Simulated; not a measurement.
# SnO2: biaxial against axial strain, part 2 of 3

Aim: for SnO2, strain the cell in the xy plane and along z independently.

DFT LDA, scalar-relativistic, plane waves, PAW. The steps go on from the part before.

### Step 14. Point p = -0.040, q = -0.080

Contents of input.yaml:

```yaml
crystal:
  lattice:
    - [1.5524093522, 0.8962839574, 4.4165451773]
    - [-1.5524093522, 0.8962839574, 4.4165451773]
    - [0.0, -1.7925679148, 4.4165451773]
  atoms:
    - { symbol: Sn, position: [0.5, 0.5, 0.5] }
    - { symbol: O, position: [0.23717, 0.23717, 0.23717] }
    - { symbol: O, position: [0.76283, 0.76283, 0.76283] }
basis:
  ecutwfc: 420
kpoints:
  mp_grid: { grid: [12, 12, 12] }
hamiltonian:
  xc: lda
scf:
  occupations: { method: gaussian, width: 0.05 }
output:
  forces: true
  stress: true
  eigenvalues: true
```

Started as:

```sh
$ dft run input.yaml --threads 1 --pin off --max-ram 2560MiB --backend cpu --events-out ev --progress --plain --runs-dir out
```

Log, shortened:

```text
[...]
SCF converged after 6 iterations
Free energy (F): -6989.401265 eV
[...]
E sigma→0 (E₀):  -6989.401265 eV
Fermi energy:    9.412088 eV
[...]
--- Forces (eV/Å), atoms counted from 1 ---
  atom   1  Sn     0.00000000    -0.00000000    -0.00000000
  atom   2  O     -0.00000000     0.00000000     1.47633702
  atom   3  O      0.00000000    -0.00000000    -1.47633702
[...]
--- Stress (GPa, compression-positive) ---
       21.515076       0.000000       0.000000
        0.000000      21.515076       0.000000
        0.000000       0.000000      10.243080
  P = ⅓ Tr σ = 17.7577 GPa (177.577 kbar)
--- Band table (eV; the first three rows and the last of 189) ---
  k-point 0: bands = ["-12.2067", "-11.5833", "-11.5833", "-11.1948", "-11.1948", "-10.2672", "-8.1189", "4.1338", "6.4928", "6.4928", "7.0765", "7.0765", "7.7877", "10.7575", "14.2420", "19.9321", "19.9321"]
[...]
```

It took 14 s on 1 thread of Intel Xeon at 2.50GHz (Skylake/Cascade Lake), shared host; peak memory 0.39 GiB.

### Step 15. Point p = -0.040, q = 0.000

Changes to input.yaml since step 14:

```diff
@@ -2,5 +2,5 @@
   lattice:
-    - [1.5524093522, 0.8962839574, 4.4165451773]
-    - [-1.5524093522, 0.8962839574, 4.4165451773]
-    - [0.0, -1.7925679148, 4.4165451773]
+    - [1.5524093522, 0.8962839574, 4.800592584]
+    - [-1.5524093522, 0.8962839574, 4.800592584]
+    - [0.0, -1.7925679148, 4.800592584]
   atoms:
```

Started as:

```sh
$ dft run input.yaml --threads 1 --pin off --max-ram 2560MiB --backend cpu --events-out ev --progress --plain --runs-dir out
```

Log, shortened:

```text
[...]
SCF converged after 6 iterations
Free energy (F): -6989.494664 eV
[...]
E sigma→0 (E₀):  -6989.494664 eV
Fermi energy:    7.938043 eV
[...]
--- Forces (eV/Å), atoms counted from 1 ---
  atom   1  Sn    -0.00000000     0.00000000    -0.00000000
  atom   2  O     -0.00000000     0.00000000     0.15165698
  atom   3  O      0.00000000    -0.00000000    -0.15165698
[...]
--- Stress (GPa, compression-positive) ---
        9.813819       0.000000       0.000000
        0.000000       9.813819      -0.000000
        0.000000      -0.000000      -0.651104
  P = ⅓ Tr σ = 6.3255 GPa (63.255 kbar)
--- Band table (eV; the first three rows and the last of 189) ---
  k-point 0: bands = ["-13.2743", "-12.9494", "-12.9494", "-12.6149", "-12.6149", "-11.4889", "-9.5012", "2.5835", "5.3491", "5.3491", "5.9236", "5.9236", "6.3913", "9.2336", "12.7250", "18.5193", "18.5747"]
[...]
```

Run time: 14 s. Hardware: 1 thread of Intel Xeon at 2.50GHz (Skylake/Cascade Lake), shared host; peak memory 0.4 GiB.

### Step 16. At p = -0.040, q = 0.080

Changes to input.yaml since step 15:

```diff
@@ -2,5 +2,5 @@
   lattice:
-    - [1.5524093522, 0.8962839574, 4.800592584]
-    - [-1.5524093522, 0.8962839574, 4.800592584]
-    - [0.0, -1.7925679148, 4.800592584]
+    - [1.5524093522, 0.8962839574, 5.1846399907]
+    - [-1.5524093522, 0.8962839574, 5.1846399907]
+    - [0.0, -1.7925679148, 5.1846399907]
   atoms:
```

Started as:

```sh
$ dft run input.yaml --threads 1 --pin off --max-ram 2560MiB --backend cpu --events-out ev --progress --plain --runs-dir out
```

Log, shortened:

```text
[...]
SCF converged after 6 iterations
Free energy (F): -6989.384496 eV
[...]
E sigma→0 (E₀):  -6989.384496 eV
Fermi energy:    6.670615 eV
[...]
--- Forces (eV/Å), atoms counted from 1 ---
  atom   1  Sn    -0.00000000     0.00000000     0.00000000
  atom   2  O     -0.00000000     0.00000000    -1.06204061
  atom   3  O      0.00000000    -0.00000000     1.06204061
[...]
--- Stress (GPa, compression-positive) ---
        2.333116       0.000000       0.000000
        0.000000       2.333116      -0.000000
        0.000000      -0.000000     -10.152542
  P = ⅓ Tr σ = -1.8288 GPa (-18.288 kbar)
--- Band table (eV; the first three rows and the last of 189) ---
  k-point 0: bands = ["-14.2780", "-14.1516", "-14.1516", "-13.8485", "-13.8485", "-12.4456", "-10.6374", "1.1366", "4.4182", "4.4182", "4.9465", "4.9465", "5.1579", "7.9265", "11.4086", "16.6136", "17.3672"]
[...]
```

Wall time 16 s (1 thread of Intel Xeon at 2.50GHz (Skylake/Cascade Lake), shared host); peak memory 0.41 GiB.

### Step 17. p = 0.000, q = -0.040

Changes to input.yaml since step 16:

```diff
@@ -2,5 +2,5 @@
   lattice:
-    - [1.5524093522, 0.8962839574, 5.1846399907]
-    - [-1.5524093522, 0.8962839574, 5.1846399907]
-    - [0.0, -1.7925679148, 5.1846399907]
+    - [1.6170930752, 0.9336291223, 4.6085688806]
+    - [-1.6170930752, 0.9336291223, 4.6085688806]
+    - [0.0, -1.8672582446, 4.6085688806]
   atoms:
```

Started as:

```sh
$ dft run input.yaml --threads 1 --pin off --max-ram 2560MiB --backend cpu --events-out ev --progress --plain --runs-dir out
```

Log, shortened:

```text
Warning: RAYON_NUM_THREADS=1 ignored (pool sized by the plan → 1); use --threads N
[...]
[... 4 set-up lines as earlier in the session ...]
[...]
Crystal: 3 atoms, lattice volume = 41.747 Å³
Basis set: ecut = 420 eV, 843 PW (Γ), FFT grids on a1−a3, a2−a3, a3
[...]
  atom   3  O      0.00000000     0.00000000     0.15545692
[...]
--- Stress (GPa, compression-positive) ---
       -7.310787       0.000000       0.000000
       -0.000000      -7.310787      -0.000000
        0.000000      -0.000000      -3.736707
  P = ⅓ Tr σ = -6.1194 GPa (-61.194 kbar)
--- Band table (eV; the first three rows and the last of 189) ---
  k-point 0: bands = ["-13.6195", "-13.3786", "-13.3786", "-13.1595", "-13.1595", "-11.5350", "-9.5003", "2.5192", "4.9305", "4.9305", "5.3132", "5.3132", "6.2123", "8.0942", "11.8949", "17.0936", "17.0936"]
[...]
```

It took 14 s on 1 thread of Intel Xeon at 2.50GHz (Skylake/Cascade Lake), shared host; peak memory 0.41 GiB.

### Step 18. At p = 0.000, q = 0.040

Changes to input.yaml since step 17:

```diff
@@ -2,5 +2,5 @@
   lattice:
-    - [1.6170930752, 0.9336291223, 4.6085688806]
-    - [-1.6170930752, 0.9336291223, 4.6085688806]
-    - [0.0, -1.8672582446, 4.6085688806]
+    - [1.6170930752, 0.9336291223, 4.9926162874]
+    - [-1.6170930752, 0.9336291223, 4.9926162874]
+    - [0.0, -1.8672582446, 4.9926162874]
   atoms:
```

Started as:

```sh
$ dft run input.yaml --threads 1 --pin off --max-ram 2560MiB --backend cpu --events-out ev --progress --plain --runs-dir out
```

Log, shortened:

```text
Warning: RAYON_NUM_THREADS=1 ignored (pool sized by the plan → 1); use --threads N
[...]
[... 4 set-up lines as earlier in the session ...]
[...]
Crystal: 3 atoms, lattice volume = 45.226 Å³
Basis set: ecut = 420 eV, 881 PW (Γ), FFT grids on a1−a3, a2−a3, a3
[...]
  atom   3  O      0.00000000     0.00000000     1.17572097
[...]
--- Stress (GPa, compression-positive) ---
      -12.034985       0.000000       0.000000
        0.000000     -12.034985       0.000000
        0.000000       0.000000     -10.795018
  P = ⅓ Tr σ = -11.6217 GPa (-116.217 kbar)
--- Band table (eV; the first three rows and the last of 189) ---
  k-point 0: bands = ["-14.6903", "-14.5709", "-14.5709", "-14.3787", "-14.3787", "-12.4405", "-10.6733", "1.0734", "3.9555", "3.9555", "4.3481", "4.3481", "4.9959", "6.9081", "10.5770", "15.8786", "15.8786"]
[...]
```

It took 15 s on 1 thread of Intel Xeon at 2.50GHz (Skylake/Cascade Lake), shared host; peak memory 0.41 GiB.

### Step 19. At p = 0.040, q = -0.080

Changes to input.yaml since step 18:

```diff
@@ -2,5 +2,5 @@
   lattice:
-    - [1.6170930752, 0.9336291223, 4.9926162874]
-    - [-1.6170930752, 0.9336291223, 4.9926162874]
-    - [0.0, -1.8672582446, 4.9926162874]
+    - [1.6817767982, 0.9709742872, 4.4165451773]
+    - [-1.6817767982, 0.9709742872, 4.4165451773]
+    - [0.0, -1.9419485744, 4.4165451773]
   atoms:
```

Started as:

```sh
$ dft run input.yaml --threads 1 --pin off --max-ram 2560MiB --backend cpu --events-out ev --progress --plain --runs-dir out
```

Log, shortened:

```text
[...]
SCF converged after 6 iterations
Free energy (F): -6989.303066 eV
[...]
E sigma→0 (E₀):  -6989.303066 eV
Fermi energy:    6.574849 eV
[...]
--- Forces (eV/Å), atoms counted from 1 ---
  atom   1  Sn    -0.00000000     0.00000000     0.00000000
  atom   2  O     -0.00000000     0.00000000    -0.32716587
  atom   3  O      0.00000000    -0.00000000     0.32716587
[...]
--- Stress (GPa, compression-positive) ---
      -19.680418       0.000000       0.000000
        0.000000     -19.680418       0.000000
        0.000000       0.000000      -5.998417
  P = ⅓ Tr σ = -15.1198 GPa (-151.198 kbar)
--- Band table (eV; the first three rows and the last of 189) ---
  k-point 0: bands = ["-13.9870", "-13.7816", "-13.7816", "-13.6465", "-13.6465", "-11.5266", "-9.4930", "2.4989", "4.6182", "4.6182", "4.8105", "4.8105", "6.0445", "7.0310", "11.1940", "15.8304", "15.8304"]
[...]
```

It took 16 s on 1 thread of Intel Xeon at 2.50GHz (Skylake/Cascade Lake), shared host; peak memory 0.41 GiB.

### Step 20. At p = 0.040, q = 0.000

Changes to input.yaml since step 19:

```diff
@@ -2,5 +2,5 @@
   lattice:
-    - [1.6817767982, 0.9709742872, 4.4165451773]
-    - [-1.6817767982, 0.9709742872, 4.4165451773]
-    - [0.0, -1.9419485744, 4.4165451773]
+    - [1.6817767982, 0.9709742872, 4.800592584]
+    - [-1.6817767982, 0.9709742872, 4.800592584]
+    - [0.0, -1.9419485744, 4.800592584]
   atoms:
```

Started as:

```sh
$ dft run input.yaml --threads 1 --pin off --max-ram 2560MiB --backend cpu --events-out ev --progress --plain --runs-dir out
```

Log, shortened:

```text
Warning: RAYON_NUM_THREADS=1 ignored (pool sized by the plan → 1); use --threads N
[...]
[... 4 set-up lines as earlier in the session ...]
[...]
Crystal: 3 atoms, lattice volume = 47.035 Å³
Basis set: ecut = 420 eV, 929 PW (Γ), FFT grids on a1−a3, a2−a3, a3
[...]
  atom   3  O      0.00000000     0.00000000     1.18778294
[...]
--- Stress (GPa, compression-positive) ---
      -22.427407       0.000000       0.000000
        0.000000     -22.427407      -0.000000
        0.000000       0.000000     -10.938618
  P = ⅓ Tr σ = -18.5978 GPa (-185.978 kbar)
--- Band table (eV; the first three rows and the last of 189) ---
  k-point 0: bands = ["-15.0989", "-14.9685", "-14.9685", "-14.8572", "-14.8572", "-12.4082", "-10.6958", "1.0319", "3.5979", "3.5979", "3.8544", "3.8544", "4.8372", "5.9484", "9.8781", "14.6143", "14.6143"]
[...]
```

Run time: 17 s. Hardware: 1 thread of Intel Xeon at 2.50GHz (Skylake/Cascade Lake), shared host; peak memory 0.41 GiB.

### Step 21. At p = 0.040, q = 0.080

Changes to input.yaml since step 20:

```diff
@@ -2,5 +2,5 @@
   lattice:
-    - [1.6817767982, 0.9709742872, 4.800592584]
-    - [-1.6817767982, 0.9709742872, 4.800592584]
-    - [0.0, -1.9419485744, 4.800592584]
+    - [1.6817767982, 0.9709742872, 5.1846399907]
+    - [-1.6817767982, 0.9709742872, 5.1846399907]
+    - [0.0, -1.9419485744, 5.1846399907]
   atoms:
@@ -21 +21,5 @@
   eigenvalues: true
+  write_density: true
+  write_potential: true
+  elf: true
+  volumetric_format: npy
```

Started as:

```sh
$ dft run input.yaml --threads 1 --pin off --max-ram 2560MiB --backend cpu --events-out ev --progress --plain --runs-dir out
```

Log, shortened:

```text
[...]
SCF converged after 6 iterations
Free energy (F): -6988.791707 eV
[...]
E sigma→0 (E₀):  -6988.791707 eV
Fermi energy:    4.425756 eV
[...]
--- Forces (eV/Å), atoms counted from 1 ---
  atom   1  Sn     0.00000000     0.00000000     0.00000000
  atom   2  O      0.00000000    -0.00000000    -1.98475307
  atom   3  O      0.00000000     0.00000000     1.98475307
[...]
--- Stress (GPa, compression-positive) ---
      -23.254628       0.000000       0.000000
        0.000000     -23.254628      -0.000000
        0.000000      -0.000000     -15.583281
  P = ⅓ Tr σ = -20.6975 GPa (-206.975 kbar)
--- Band table (eV; the first three rows and the last of 189) ---
  k-point 0: bands = ["-16.0843", "-16.0080", "-16.0080", "-15.9085", "-15.9085", "-13.1401", "-11.6984", "-0.3058", "2.7593", "2.7593", "3.0362", "3.0362", "3.7696", "5.0270", "8.7319", "13.5260", "13.5260"]
[...]
```

It took 24 s on 1 thread of Intel Xeon at 2.50GHz (Skylake/Cascade Lake), shared host; peak memory 0.43 GiB.

Axes a, b and c in the maps are those of this run's conventional cell (a, b, c = 3.364, 3.364, 15.554 Å).

Density in a lattice plane of the grid's cell (edges 3.36 and 15.55 Å, at 0.000 of the third edge), which holds Sn and O.

Ten even steps from ' ' (0.00 e/Å³) to '@' (16.06 e/Å³):
```
            
            
            
..          
==..      ..
            
            
            
            
@@::      ::
            
            
            
            
==..      ..
..          
            
            
            
            
```
Columns run along the first of these edges and rows up along the second, over one cell in 6 and 20 even steps from the bottom left corner. Atoms in the plane (fractional): Sn at (0.00, 0.50), O at (0.00, 0.24), O at (0.00, 0.76).

ELF in the same plane.

Values, 12 rows by 6 columns:
```
0.01 0.05 0.38 0.59 0.38 0.05
0.39 0.22 0.18 0.23 0.18 0.22
0.54 0.82 0.38 0.07 0.38 0.82
0.09 0.03 0.01 0.01 0.01 0.03
0.14 0.14 0.38 0.56 0.38 0.14
0.00 0.09 0.18 0.10 0.18 0.09
0.14 0.14 0.38 0.56 0.38 0.14
0.09 0.03 0.01 0.01 0.01 0.03
0.54 0.82 0.38 0.07 0.38 0.82
0.39 0.22 0.18 0.23 0.18 0.22
0.01 0.05 0.38 0.59 0.38 0.05
0.00 0.00 0.01 0.01 0.01 0.00
```
Columns run along the first of these edges and rows up along the second, over one cell in 6 and 12 even steps from the bottom left corner. Atoms in the plane (fractional): Sn at (0.00, 0.50), O at (0.00, 0.24), O at (0.00, 0.76).

Both are smooth fields of the valence electrons: close to the nuclei they are not physical.

Outside the cores ELF peaks at 0.88 beside O, off the lines to its neighbours, 0.7 Å from O.

### Step 22. Point p = 0.080, q = -0.040

Contents of input.yaml:

```yaml
crystal:
  lattice:
    - [1.7464605212, 1.0083194521, 4.6085688806]
    - [-1.7464605212, 1.0083194521, 4.6085688806]
    - [0.0, -2.0166389041, 4.6085688806]
  atoms:
    - { symbol: Sn, position: [0.5, 0.5, 0.5] }
    - { symbol: O, position: [0.23717, 0.23717, 0.23717] }
    - { symbol: O, position: [0.76283, 0.76283, 0.76283] }
basis:
  ecutwfc: 420
kpoints:
  mp_grid: { grid: [12, 12, 12] }
hamiltonian:
  xc: lda
scf:
  occupations: { method: gaussian, width: 0.05 }
output:
  forces: true
  stress: true
  eigenvalues: true
```

Started as:

```sh
$ dft run input.yaml --threads 1 --pin off --max-ram 2560MiB --backend cpu --events-out ev --progress --plain --runs-dir out
```

Log, shortened:

```text
[...]
SCF converged after 6 iterations
Free energy (F): -6988.645952 eV
[...]
E sigma→0 (E₀):  -6988.645952 eV
Fermi energy:    4.903009 eV
[...]
--- Forces (eV/Å), atoms counted from 1 ---
  atom   1  Sn    -0.00000000     0.00000000     0.00000000
  atom   2  O      0.00000000    -0.00000000    -1.12738813
  atom   3  O      0.00000000     0.00000000     1.12738813
[...]
--- Stress (GPa, compression-positive) ---
      -29.568669       0.000000      -0.000000
        0.000000     -29.568669       0.000000
       -0.000000       0.000000     -11.061552
  P = ⅓ Tr σ = -23.3996 GPa (-233.996 kbar)
--- Band table (eV; the first three rows and the last of 189) ---
  k-point 0: bands = ["-15.4814", "-15.3425", "-15.3425", "-15.2775", "-15.2775", "-12.3672", "-10.7150", "1.0020", "3.3265", "3.3265", "3.4460", "3.4460", "4.6826", "5.0676", "9.2934", "13.5325", "13.5325"]
[...]
```

It took 18 s on 1 thread of Intel Xeon at 2.50GHz (Skylake/Cascade Lake), shared host; peak memory 0.42 GiB.

### Step 23. Point p = 0.080, q = 0.040

Changes to input.yaml since step 22:

```diff
@@ -2,5 +2,5 @@
   lattice:
-    - [1.7464605212, 1.0083194521, 4.6085688806]
-    - [-1.7464605212, 1.0083194521, 4.6085688806]
-    - [0.0, -2.0166389041, 4.6085688806]
+    - [1.7464605212, 1.0083194521, 4.9926162874]
+    - [-1.7464605212, 1.0083194521, 4.9926162874]
+    - [0.0, -2.0166389041, 4.9926162874]
   atoms:
```

Started as:

```sh
$ dft run input.yaml --threads 1 --pin off --max-ram 2560MiB --backend cpu --events-out ev --progress --plain --runs-dir out
```

Log, shortened:

```text
[...]
SCF converged after 6 iterations
Free energy (F): -6988.326437 eV
[...]
E sigma→0 (E₀):  -6988.326437 eV
Fermi energy:    3.956382 eV
[...]
--- Forces (eV/Å), atoms counted from 1 ---
  atom   1  Sn     0.00000000    -0.00000000     0.00000000
  atom   2  O      0.00000000    -0.00000000    -1.81753036
  atom   3  O      0.00000000     0.00000000     1.81753036
[...]
--- Stress (GPa, compression-positive) ---
      -29.335328       0.000000       0.000000
        0.000000     -29.335328       0.000000
        0.000000       0.000000     -14.182034
  P = ⅓ Tr σ = -24.2842 GPa (-242.842 kbar)
--- Band table (eV; the first three rows and the last of 189) ---
  k-point 0: bands = ["-16.4752", "-16.3713", "-16.3713", "-16.3234", "-16.3234", "-13.1060", "-11.7383", "-0.3459", "2.4553", "2.4553", "2.6336", "2.6336", "3.6332", "4.2366", "8.1444", "12.4460", "12.4460"]
[...]
```

Run time: 20 s. Hardware: 1 thread of Intel Xeon at 2.50GHz (Skylake/Cascade Lake), shared host; peak memory 0.43 GiB.

[end of part 2 of 3]
